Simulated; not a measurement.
# C4H5F3O: single points with varied inputs, part 2 of 2

Gaussian basis; the settings change from run to run. The steps go on from the part before.

## (8) HSE06/aug-cc-pVDZ

Set apart from the defaults: a point charge of 1.00 e beside it, D3(BJ) dispersion.

Input file in.yaml:

```yaml
crystal:
  periodic: [false, false, false]
  atoms:
    - {symbol: F, position_ang: [-1.609973, -1.527929, 0.524355]}
    - {symbol: C, position_ang: [-0.457743, -0.884523, 0.893073]}
    - {symbol: C, position_ang: [0.548906, -0.892065, -0.243821]}
    - {symbol: C, position_ang: [0.261862, 0.414237, -0.951724]}
    - {symbol: F, position_ang: [-0.780599, 0.272873, -1.841502]}
    - {symbol: C, position_ang: [-0.191556, 1.294075, 0.204516]}
    - {symbol: F, position_ang: [0.920628, 1.895233, 0.751878]}
    - {symbol: O, position_ang: [-0.762153, 0.456082, 1.143873]}
    - {symbol: H, position_ang: [-0.119837, -1.352258, 1.819799]}
    - {symbol: H, position_ang: [1.563433, -0.875636, 0.158349]}
    - {symbol: H, position_ang: [0.431305, -1.759255, -0.890904]}
    - {symbol: H, position_ang: [1.112510, 0.844835, -1.480957]}
    - {symbol: H, position_ang: [-0.896383, 2.079432, -0.071934]}
basis:
  gaussian: {orbitals: aug-cc-pVDZ, point_charges: [{charge: 1.00, position_ang: [5.749, -0.851, -0.616]}]}
hamiltonian: {xc: {name: HSE06}, dispersion: d3bj}
output: {forces: true}
```

Command:

```
dft run in.yaml --threads 4 --pin off --events-out ev --progress --plain --max-ram 11315MiB
```

The program printed:

```text
Functional definition: HSE06
  name "HSE06"
  cite "Heyd, Scuseria & Ernzerhof, J. Chem. Phys. 118, 8207 (2003) doi:10.1063/1.1564060"
  cite "Krukau, Vydrov, Izmaylov & Scuseria, J. Chem. Phys. 125, 224106 (2006) doi:10.1063/1.2404663"
  cite "Heyd & Scuseria, J. Chem. Phys. 120, 7274 (2004) doi:10.1063/1.1668634"
  cite "Ernzerhof & Perdew, J. Chem. Phys. 109, 3313 (1998) doi:10.1063/1.476928"
  cite "Perdew, Burke & Ernzerhof, Phys. Rev. Lett. 77, 3865 (1996) doi:10.1103/PhysRevLett.77.3865"
  parent pbe
  parameter a = 0.25
  parameter omega = 0.11/bohr
  # The whole range is PBE's own exchange, as in plane waves. The composition of these papers is wPBEh.
  exchange = pbe_x - a*pbe_x_sr(omega) + a*exact_x_sr(omega)
  correlation = pbe_c
1974 factors; their error is unknown
261 factors; integrals over basis functions are off by at most 2.4e-7 eV
mean field evaluation 1: about -14406.7783 eV, gradient 5.6e1 eV
mean field evaluation 2: about -14404.1689 eV, gradient 6.5e1 eV
mean field evaluation 4: about -14413.5005 eV, gradient 4.6e0 eV
mean field evaluation 8: about -14413.5321 eV, gradient 6.4e-2 eV
mean field evaluation 16: about -14413.5712 eV, gradient 2.2e-4 eV
mean field -14413.57120157 eV, -529.6889717882 hartree, gradient 6.6e-5 eV, S^2 0.000000; 0 other end points of the search recorded, 0 dependent functions left out
the calculation of the forces begins
reference -14413.57127804 eV, -529.6889745984 hartree; 32, 32 occupied and 197, 197 virtual orbitals, 1974 factors
Total energy: -14413.73798167 eV, -529.6951008438 hartree
Atom 0 at    -1.609973    -1.527929     0.524355 Å, force    -0.114883    -0.113892    -0.096603 eV/Å
Atom 1 at    -0.457743    -0.884523     0.893073 Å, force    -0.000306    -0.007133     0.100030 eV/Å
Atom 2 at     0.548906    -0.892065    -0.243821 Å, force    -0.112366    -0.028005    -0.124034 eV/Å
Atom 3 at     0.261862     0.414237    -0.951724 Å, force    -0.066476     0.012125     0.087636 eV/Å
Atom 4 at    -0.780599     0.272873    -1.841502 Å, force    -0.055194    -0.041230    -0.114209 eV/Å
Atom 5 at    -0.191556     1.294075     0.204516 Å, force    -0.391441    -0.111506    -0.170079 eV/Å
Atom 6 at     0.920628     1.895233     0.751878 Å, force     0.503884     0.173601     0.174571 eV/Å
Atom 7 at    -0.762153     0.456082     1.143873 Å, force    -0.027402     0.075974     0.113284 eV/Å
Atom 8 at    -0.119837    -1.352258     1.819799 Å, force     0.042488    -0.082755     0.179307 eV/Å
Atom 9 at     1.563433    -0.875636     0.158349 Å, force     0.199116     0.016102     0.153396 eV/Å
Atom 10 at     0.431305    -1.759255    -0.890904 Å, force    -0.058404    -0.177078    -0.129527 eV/Å
Atom 11 at     1.112510     0.844835    -1.480957 Å, force     0.148979     0.134407    -0.146553 eV/Å
Atom 12 at    -0.896383     2.079432    -0.071934 Å, force    -0.107066     0.133430    -0.033027 eV/Å
Dipole moment:     0.269930    -0.091907    -0.062430 e Å
```

Run time: 12 s. Hardware: 4 threads of Arm Neoverse N1, shared host; peak memory 0.93 GiB.

Largest force 0.561 eV/Å, dipole 1.40 D.

## (9) HSE06/def2-SVPD

This run has unrestricted orbitals, atoms shaken by 0.08 Å, D4 dispersion, high accuracy.

Input file in.yaml:

```yaml
crystal:
  periodic: [false, false, false]
  atoms:
    - {symbol: F, position_ang: [-1.460229, -1.624666, 0.612504]}
    - {symbol: C, position_ang: [-0.457940, -0.933777, 1.023246]}
    - {symbol: C, position_ang: [0.532914, -0.767093, -0.274020]}
    - {symbol: C, position_ang: [0.172465, 0.479856, -0.917665]}
    - {symbol: F, position_ang: [-0.861325, 0.297669, -1.769364]}
    - {symbol: C, position_ang: [-0.338285, 1.179547, 0.280030]}
    - {symbol: F, position_ang: [0.896694, 1.930978, 0.746514]}
    - {symbol: O, position_ang: [-0.697586, 0.594078, 1.033805]}
    - {symbol: H, position_ang: [0.000244, -1.387844, 1.924047]}
    - {symbol: H, position_ang: [1.555849, -0.790105, 0.296124]}
    - {symbol: H, position_ang: [0.294593, -1.673418, -0.865836]}
    - {symbol: H, position_ang: [1.111054, 0.781973, -1.361452]}
    - {symbol: H, position_ang: [-0.839446, 2.122962, -0.281153]}
basis:
  gaussian: {orbitals: def2-SVPD}
magnetization: {spin_polarized: true, initial_magnetization: 0}
hamiltonian: {xc: {name: HSE06}, dispersion: d4}
accuracy: high
output: {forces: true}
```

Same command.

The program printed:

```text
Functional definition: HSE06
  name "HSE06"
  cite "Heyd, Scuseria & Ernzerhof, J. Chem. Phys. 118, 8207 (2003) doi:10.1063/1.1564060"
  cite "Krukau, Vydrov, Izmaylov & Scuseria, J. Chem. Phys. 125, 224106 (2006) doi:10.1063/1.2404663"
  cite "Heyd & Scuseria, J. Chem. Phys. 120, 7274 (2004) doi:10.1063/1.1668634"
  cite "Ernzerhof & Perdew, J. Chem. Phys. 109, 3313 (1998) doi:10.1063/1.476928"
  cite "Perdew, Burke & Ernzerhof, Phys. Rev. Lett. 77, 3865 (1996) doi:10.1103/PhysRevLett.77.3865"
  parent pbe
  parameter a = 0.25
  parameter omega = 0.11/bohr
  # The whole range is PBE's own exchange, as in plane waves. The composition of these papers is wPBEh.
  exchange = pbe_x - a*pbe_x_sr(omega) + a*exact_x_sr(omega)
  correlation = pbe_c
4308 factors; integrals over basis functions are off by at most 3.5e-9 eV
158 factors; integrals over basis functions are off by at most 9.3e-10 eV
mean field evaluation 1: about -14388.0279 eV, gradient 4.3e1 eV
mean field evaluation 2: about -14381.2954 eV, gradient 5.9e1 eV
mean field evaluation 4: about -14394.8939 eV, gradient 2.8e0 eV
mean field evaluation 8: about -14395.2662 eV, gradient 4.6e-1 eV
mean field evaluation 16: about -14395.2669 eV, gradient 2.8e-4 eV
mean field -14395.26692659 eV, -529.0163020897 hartree, gradient 3.4e-8 eV, S^2 0.000000; 0 other end points of the search recorded, 0 dependent functions left out
the calculation of the forces begins
reference -14395.26693108 eV, -529.0163022547 hartree; 32, 32 occupied and 180, 180 virtual orbitals, 4308 factors
Total energy: -14395.48410866 eV, -529.0242833837 hartree
Atom 0 at    -1.460229    -1.624666     0.612504 Å, force    -2.777786    -0.466262     0.461040 eV/Å
Atom 1 at    -0.457940    -0.933777     1.023246 Å, force     4.249625     1.835714    -3.892343 eV/Å
Atom 2 at     0.532914    -0.767093    -0.274020 Å, force     0.923249    -4.294723     4.024752 eV/Å
Atom 3 at     0.172465     0.479856    -0.917665 Å, force     1.611416    -1.498805    -0.482340 eV/Å
Atom 4 at    -0.861325     0.297669    -1.769364 Å, force    -0.524036     0.013774    -1.029257 eV/Å
Atom 5 at    -0.338285     1.179547     0.280030 Å, force    14.050365    25.730125   -28.953617 eV/Å
Atom 6 at     0.896694     1.930978     0.746514 Å, force     0.584248     0.266141     0.091821 eV/Å
Atom 7 at    -0.697586     0.594078     1.033805 Å, force   -16.654494   -23.115140    30.350113 eV/Å
Atom 8 at     0.000244    -1.387844     1.924047 Å, force    -0.468589     1.016291     0.176871 eV/Å
Atom 9 at     1.555849    -0.790105     0.296124 Å, force    -1.288611     0.178119    -1.887765 eV/Å
Atom 10 at     0.294593    -1.673418    -0.865836 Å, force     0.767474     0.269549     0.029037 eV/Å
Atom 11 at     1.111054     0.781973    -1.361452 Å, force    -0.193108     1.362593    -0.774824 eV/Å
Atom 12 at    -0.839446     2.122962    -0.281153 Å, force    -0.279752    -1.297378     1.886512 eV/Å
Dipole moment:     0.077951    -0.717354     0.132723 e Å
```

It took 49 s on 4 threads of Arm Neoverse N1, shared host; peak memory 2 GiB.

Largest force 41.627 eV/Å, dipole 3.52 D, ⟨S²⟩ 0.000.

## (10) All runs side by side

| level | charge | multiplicity | geometry | functions | energy (eV) | time |
| --- | --- | --- | --- | --- | --- | --- |
| r2SCAN/aug-cc-pVTZ | 0 | 1 | scaled | 483 | -14419.810 | 41 s |
| B3LYP/aug-cc-pVTZ | 1 | 2 | relaxed | 483 | -14421.685 | 5.8 min |
| PBE/6-31G* | 1 | 2 | relaxed | 130 | -14400.918 | 38 s |
| B3LYP5/ANO-RCC-VTZP | 0 | 3 | shaken | 310 | -14426.174 | 95 s |
| HSE06/cc-pVTZ-DK | 1 | 2 | shaken | 310 | -14409.351 | 49 s |
| CAM-B3LYP/cc-pVTZ | 0 | 1 | relaxed | 310 | -14427.866 | 14 s |
| HSE06/aug-cc-pVDZ | 0 | 1 | relaxed, point charge | 229 | -14413.738 | 12 s |
| HSE06/def2-SVPD | 0 | 1 | shaken | 212 | -14395.484 | 49 s |

## (11) Summary of results

The summary covers parts 1 to 2.

| quantity | value |
| --- | --- |
| runs | 8 |
| quickest | HSE06/aug-cc-pVDZ, 12 s |
| slowest | B3LYP/aug-cc-pVTZ, 5.8 min |

The runs differ in state or geometry as well as level, so their energies can't be set against each other. Run time spans a factor of 29, from HSE06/aug-cc-pVDZ to B3LYP/aug-cc-pVTZ. The jobs differ in tasks and options as well as level. At the PBE0-D4/def2-TZVP geometry and in the same state, the sound runs without point charges leave forces up to 0.28 eV/Å (CAM-B3LYP/cc-pVTZ), against 41.6 eV/Å where the atoms were moved.
